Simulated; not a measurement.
# Ta: single points about a listed cell, part 2 of 2

A set of self-consistent runs on Ta under further strains and shifts, swapped elements, distortions that keep the symmetry, other functionals, to map its energy surface near the listed cell.

DFT PBEsol, scalar-relativistic, plane waves, PAW. Earlier steps stand in the parts before.

### 6 A change within the space group

What differs from the listed cell: strain xx, yy, zz, yz, xz, xy = +1.5, +1.5, +3.0, +0.0, +0.0, +0.0 %.

input.yaml reads:

```yaml
crystal:
  lattice:
    - [2.9434135942, 0.0, 0.0]
    - [-1.4717067971, 2.5490709464, 0.0]
    - [0.0, 0.0, 5.3204356162]
  atoms:
    - { symbol: Ta, position: [0.66666667, 0.33333333, 0.75] }
    - { symbol: Ta, position: [0.33333333, 0.66666667, 0.25] }
basis:
  ecutwfc: 420
kpoints:
  mp_grid: { grid: [18, 18, 8] }
hamiltonian:
  xc: pbesol
scf:
  occupations: { method: gaussian, width: 0.1 }
output:
  forces: true
  stress: true
  eigenvalues: true
```

Started as:

```
$ dft run input.yaml --threads 1 --pin off --max-ram 1331MiB --backend cpu --events-out ev --progress --plain --runs-dir out
```

Output, shortened:

```text
Warning: RAYON_NUM_THREADS=1 ignored (pool sized by the plan → 1); use --threads N
[...]
Pseudopotentials: kind: paw
Pseudopotential: Ta, paw, valence charge 13, recommended cutoff 420 eV (normal), Ta.paw
Functional definition: PBEsol
[...]
Crystal: 2 atoms, lattice volume = 39.919 Å³
Basis set: ecut = 420 eV, 761 PW (Γ), exchange–correlation on 40×40×72 points (8 copies of the dense FFT grid, shifted against one another)
Bands: 17, of which v1, the nominal top of the filled ones, is band 13 counted from 1 (12 counted from 0)
Symmetry: 24 space group operations
Space group: P63/mmc (ITA 194), of the structure as read, at distance tolerance 3.4e-5 Å
k-points: 185 of 2592
[...]
SCF iter   1: F=—  HF=-19612.212264 eV  |F-HF|=—  |Δ(HF+E_count)|=         —  Δρ=5.63e-3  dr2=9.60e-3  ethr=1.77e-3  ⟨swp⟩=5.1  Hψ=14207  notcnv=0
[...]
SCF iter   6: F=-19612.209642 eV  HF=-19612.209642 eV  |F-HF|=1.25e-9  |Δ(HF+E_count)|=   1.31e-8  Δρ=3.82e-6  dr2=2.81e-9  ethr=2.31e-10  ⟨swp⟩=2.4  Hψ=11261  notcnv=0
[...]
SCF converged after 6 iterations
Free energy (F): -19612.209642 eV
[...]
E sigma→0 (E₀):  -19612.202634 eV
Entropy (-TS):   -0.014016 eV (-7.008 meV/atom)
Fermi energy:    16.789609 eV
[...]
--- Forces (eV/Å), atoms counted from 1 ---
  atom   1  Ta     0.00000000     0.00000000     0.00000000
  atom   2  Ta     0.00000000    -0.00000000     0.00000000
[...]
--- Stress (GPa, compression-positive) ---
      -15.575090       0.000000      -0.000000
       -0.000000     -15.575090      -0.000000
       -0.000000      -0.000000     -16.980174
  P = ⅓ Tr σ = -16.0435 GPa (-160.435 kbar)
--- Band table (eV; the first three rows and the last of 185) ---
  k-point 0: bands = ["-50.8741", "-50.8328", "-17.7050", "-17.0709", "-16.9130", "-16.9130", "-16.8513", "-16.8513", "8.8944", "12.0643", "16.1858", "16.4617", "17.4268", "17.4268", "17.9109", "17.9109", "19.7030"]
[...]
```

Run time: 11 s. Hardware: 1 thread of an x86-64 CPU, shared host; peak memory 0.4 GiB.

### 7 A change within a subgroup

What differs from the listed cell: strain xx, yy, zz, yz, xz, xy = -0.9, +4.5, +5.6, +2.4, +0.0, +0.0 %; atoms moved by 0.03 Å root mean square, at most 0.03 Å.

input.yaml reads:

```yaml
crystal:
  lattice:
    - [2.8736016384, 0.0, 0.0]
    - [-1.4368008192, 2.6260574906, 0.0591276754]
    - [0.0, 0.12161409, 5.455791995]
  atoms:
    - { symbol: Ta, position: [0.6613524599, 0.3227049097, 0.7526490652] }
    - { symbol: Ta, position: [0.3386475401, 0.6772950903, 0.2473509348] }
basis:
  ecutwfc: 420
kpoints:
  mp_grid: { grid: [14, 14, 8] }
hamiltonian:
  xc: pbesol
scf:
  occupations: { method: gaussian, width: 0.1 }
output:
  forces: true
  stress: true
  eigenvalues: true
```

Started as:

```
$ dft run input.yaml --threads 1 --pin off --max-ram 1331MiB --backend cpu --events-out ev --progress --plain --runs-dir out
```

Output, shortened:

```text
Warning: RAYON_NUM_THREADS=1 ignored (pool sized by the plan → 1); use --threads N
[...]
[... 3 set-up lines as earlier in the session ...]
[...]
Crystal: 2 atoms, lattice volume = 41.150 Å³
Basis set: ecut = 420 eV, 791 PW (Γ), exchange–correlation on 40×48×80 points (8 copies of the dense FFT grid, shifted against one another)
Bands: 17, of which v1, the nominal top of the filled ones, is band 13 counted from 1 (12 counted from 0)
Symmetry: 4 space group operations
Space group: C2/m (ITA 12), of the structure as read, at distance tolerance 3.5e-5 Å
k-points: 429 of 1568
[...]
SCF iter   1: F=—  HF=-19612.075631 eV  |F-HF|=—  |Δ(HF+E_count)|=         —  Δρ=5.91e-3  dr2=1.14e-2  ethr=1.77e-3  ⟨swp⟩=5.1  Hψ=32925  notcnv=0
[...]
SCF iter   6: F=-19612.072354 eV  HF=-19612.072354 eV  |F-HF|=7.75e-10  |Δ(HF+E_count)|=   2.34e-8  Δρ=3.17e-6  dr2=2.81e-9  ethr=3.85e-10  ⟨swp⟩=4.5  Hψ=24474  notcnv=0
[...]
SCF converged after 6 iterations
Free energy (F): -19612.072354 eV
[...]
E sigma→0 (E₀):  -19612.065022 eV
Entropy (-TS):   -0.014664 eV (-7.332 meV/atom)
Fermi energy:    16.156365 eV
[...]
--- Forces (eV/Å), atoms counted from 1 ---
  atom   1  Ta     0.00000000    -0.16021008    -0.14754647
  atom   2  Ta     0.00000000     0.16021008     0.14754647
[...]
--- Stress (GPa, compression-positive) ---
      -16.826176       0.000000      -0.000000
        0.000000     -18.597591       1.752573
       -0.000000       1.752573     -22.652118
  P = ⅓ Tr σ = -19.3586 GPa (-193.586 kbar)
--- Band table (eV; the first three rows and the last of 429) ---
  k-point 0: bands = ["-51.5323", "-51.5001", "-18.3165", "-17.7806", "-17.6180", "-17.5636", "-17.4965", "-17.4558", "8.4436", "11.5047", "15.4090", "15.6940", "16.3019", "16.7940", "17.4744", "17.8190", "18.9075"]
[...]
```

Run time: 24 s. Hardware: 1 thread of an x86-64 CPU, shared host; peak memory 0.52 GiB.

### 8 Another functional, on a distorted cell: PBE

The change: strain xx, yy, zz, yz, xz, xy = -0.4, -0.4, -0.4, +0.0, +0.0, +0.0 %.

input.yaml reads:

```yaml
crystal:
  lattice:
    - [2.8889736104, 0.0, 0.0]
    - [-1.4444868052, 2.5019245374, 0.0]
    - [0.0, 0.0, 5.1459705432]
  atoms:
    - { symbol: Ta, position: [0.66666667, 0.33333333, 0.75] }
    - { symbol: Ta, position: [0.33333333, 0.66666667, 0.25] }
basis:
  ecutwfc: 420
kpoints:
  mp_grid: { grid: [18, 18, 8] }
hamiltonian:
  xc: pbe
scf:
  occupations: { method: gaussian, width: 0.1 }
output:
  forces: true
  stress: true
  eigenvalues: true
```

Started as:

```
$ dft run input.yaml --threads 1 --pin off --max-ram 1331MiB --backend cpu --events-out ev --progress --plain --runs-dir out
```

Output, shortened:

```text
Warning: RAYON_NUM_THREADS=1 ignored (pool sized by the plan → 1); use --threads N
[...]
[... 2 set-up lines as earlier in the session ...]
Functional definition: PBE
[...]
Crystal: 2 atoms, lattice volume = 37.195 Å³
Basis set: ecut = 420 eV, 713 PW (Γ), exchange–correlation on 40×40×72 points (8 copies of the dense FFT grid, shifted against one another)
Bands: 17, of which v1, the nominal top of the filled ones, is band 13 counted from 1 (12 counted from 0)
[... 1 set-up line as earlier in the session ...]
Space group: P63/mmc (ITA 194), of the structure as read, at distance tolerance 3.3e-5 Å
k-points: 185 of 2592
[...]
SCF iter   1: F=—  HF=-19863.948902 eV  |F-HF|=—  |Δ(HF+E_count)|=         —  Δρ=5.85e-3  dr2=9.12e-3  ethr=1.77e-3  ⟨swp⟩=5.2  Hψ=14085  notcnv=0
[...]
SCF iter   6: F=-19863.946822 eV  HF=-19863.946822 eV  |F-HF|=9.82e-10  |Δ(HF+E_count)|=   1.66e-8  Δρ=4.40e-6  dr2=3.36e-9  ethr=2.56e-10  ⟨swp⟩=2.8  Hψ=10735  notcnv=0
[...]
SCF converged after 6 iterations
Free energy (F): -19863.946822 eV
[...]
E sigma→0 (E₀):  -19863.940464 eV
Entropy (-TS):   -0.012715 eV (-6.358 meV/atom)
Fermi energy:    18.394264 eV
[...]
--- Forces (eV/Å), atoms counted from 1 ---
  atom   1  Ta     0.00000000     0.00000000     0.00000000
  atom   2  Ta    -0.00000000    -0.00000000     0.00000000
[...]
--- Stress (GPa, compression-positive) ---
        1.886351       0.000000       0.000000
        0.000000       1.886351       0.000000
        0.000000       0.000000       0.706717
  P = ⅓ Tr σ = 1.4931 GPa (14.931 kbar)
--- Band table (eV; the first three rows and the last of 185) ---
  k-point 0: bands = ["-49.1358", "-49.0737", "-16.1088", "-15.2620", "-15.1418", "-15.1418", "-15.0572", "-15.0572", "10.2002", "13.4704", "17.8273", "18.2993", "19.0046", "19.0046", "19.5759", "19.5759", "21.4123"]
[...]
```

It took 11 s on 1 thread of an x86-64 CPU, shared host; peak memory 0.39 GiB.

### 9 A distortion that keeps the symmetry

The change: strain xx, yy, zz, yz, xz, xy = -2.7, -2.7, -5.7, +0.0, +0.0, +0.0 %.

input.yaml, as its differences from that of step 8:

```diff
@@ -2,5 +2,5 @@
   lattice:
-    - [2.8889736104, 0.0, 0.0]
-    - [-1.4444868052, 2.5019245374, 0.0]
-    - [0.0, 0.0, 5.1459705432]
+    - [2.823164168, 0.0, 0.0]
+    - [-1.411582084, 2.4449318886, 0.0]
+    - [0.0, 0.0, 4.8737595661]
   atoms:
@@ -13,3 +13,3 @@
 hamiltonian:
-  xc: pbe
+  xc: pbesol
 scf:
@@ -20 +20,2 @@
   eigenvalues: true
+  populations: true
```

Started as:

```
$ dft run input.yaml --threads 1 --pin off --max-ram 1331MiB --backend cpu --events-out ev --progress --plain --runs-dir out
```

Output, shortened:

```text
Warning: RAYON_NUM_THREADS=1 ignored (pool sized by the plan → 1); use --threads N
[...]
[... 3 set-up lines as earlier in the session ...]
[...]
Crystal: 2 atoms, lattice volume = 33.641 Å³
Basis set: ecut = 420 eV, 665 PW (Γ), exchange–correlation on 40×40×72 points (8 copies of the dense FFT grid, shifted against one another)
Bands: 17, of which v1, the nominal top of the filled ones, is band 13 counted from 1 (12 counted from 0)
[... 1 set-up line as earlier in the session ...]
Space group: P63/mmc (ITA 194), of the structure as read, at distance tolerance 3.2e-5 Å
k-points: 185 of 2592
[...]
SCF iter   1: F=—  HF=-19612.275868 eV  |F-HF|=—  |Δ(HF+E_count)|=         —  Δρ=6.85e-3  dr2=1.06e-2  ethr=1.77e-3  ⟨swp⟩=5.1  Hψ=14148  notcnv=0
[...]
SCF iter   6: F=-19612.272308 eV  HF=-19612.272308 eV  |F-HF|=8.77e-10  |Δ(HF+E_count)|=   1.99e-8  Δρ=2.91e-6  dr2=1.90e-9  ethr=2.99e-10  ⟨swp⟩=2.6  Hψ=10675  notcnv=0
[...]
SCF converged after 6 iterations
Free energy (F): -19612.272308 eV
[...]
E sigma→0 (E₀):  -19612.266324 eV
Entropy (-TS):   -0.011967 eV (-5.983 meV/atom)
Fermi energy:    20.419726 eV
[...]
--- Forces (eV/Å), atoms counted from 1 ---
  atom   1  Ta     0.00000000     0.00000000    -0.00000000
  atom   2  Ta    -0.00000000    -0.00000000     0.00000000
[...]
--- Stress (GPa, compression-positive) ---
       15.250230       0.000000      -0.000000
       -0.000000      15.250230       0.000000
       -0.000000       0.000000      20.380570
  P = ⅓ Tr σ = 16.9603 GPa (169.603 kbar)
--- Band table (eV; the first three rows and the last of 185) ---
  k-point 0: bands = ["-46.8720", "-46.7572", "-14.1170", "-12.8166", "-12.8115", "-12.8115", "-12.6710", "-12.6710", "11.8002", "15.1737", "20.0256", "20.9051", "20.9051", "20.9570", "21.6537", "21.6537", "23.3927"]
[...]
--- Löwdin populations: 2 sites ---
  site symbol       q [e]
     0     Ta     12.9237
     1     Ta     12.9237
  spilling = 0.005868 (of n_electrons = 26.000000)
```

Run time: 13 s. Hardware: 1 thread of an x86-64 CPU, shared host; peak memory 0.37 GiB.

By site:

```
atom  Löwdin electrons
 Ta1             12.92
 Ta2             12.92
```

The Löwdin counts miss 0.15 of the 26 electrons, which the atomic orbitals do not span, so they are no charges.

### 10 All points side by side

This closing draws on all 2 parts.

| step | case | energy (meV/atom) | pressure (GPa) | largest force (eV/Å) | gap on the mesh (eV) |
| --- | --- | --- | --- | --- | --- |
| 2 | another functional, on a distorted cell: r2SCAN | n/a | -4.5 | 0.00 | 0.00 |
| 3 | a change within a subgroup | +0.0 | 5.7 | 1.24 | 0.00 |
| 5 | one element swapped, cell strained: Ta → Os | n/a | -3.1 | 0.00 | 0.00 |
| 6 | a change within the space group | +24.9* | -16.0 | 0.00 | 0.00 |
| 7 | a change within a subgroup | +93.7* | -19.4 | 0.22 | 0.00 |
| 8 | another functional, on a distorted cell: PBE | n/a | 1.5 | 0.00 | 0.00 |
| 9 | a distortion that keeps the symmetry | -7.0* | 17.0 | 0.00 | 0.00 |

Energies are counted from step 3, with the smearing taken to zero; a star marks another k mesh, which can shift energies by itself, so starred rows don't rank against the others. Other atoms or functionals have another zero of energy (n/a). A gap of 0.00 means none on the mesh at this level.

**Reading.** Among the distorted cells of the listed formula and level the largest force, 1.24 eV/Å, comes in step 3, shared by 2 atoms. The pressure is 17.0 GPa in the smallest cell and -19.4 GPa in the largest; between them shape and moved atoms count too. The distorted cells of the listed formula and level show no gap on the mesh. Spin-orbit coupling is left out for Os, Ta.
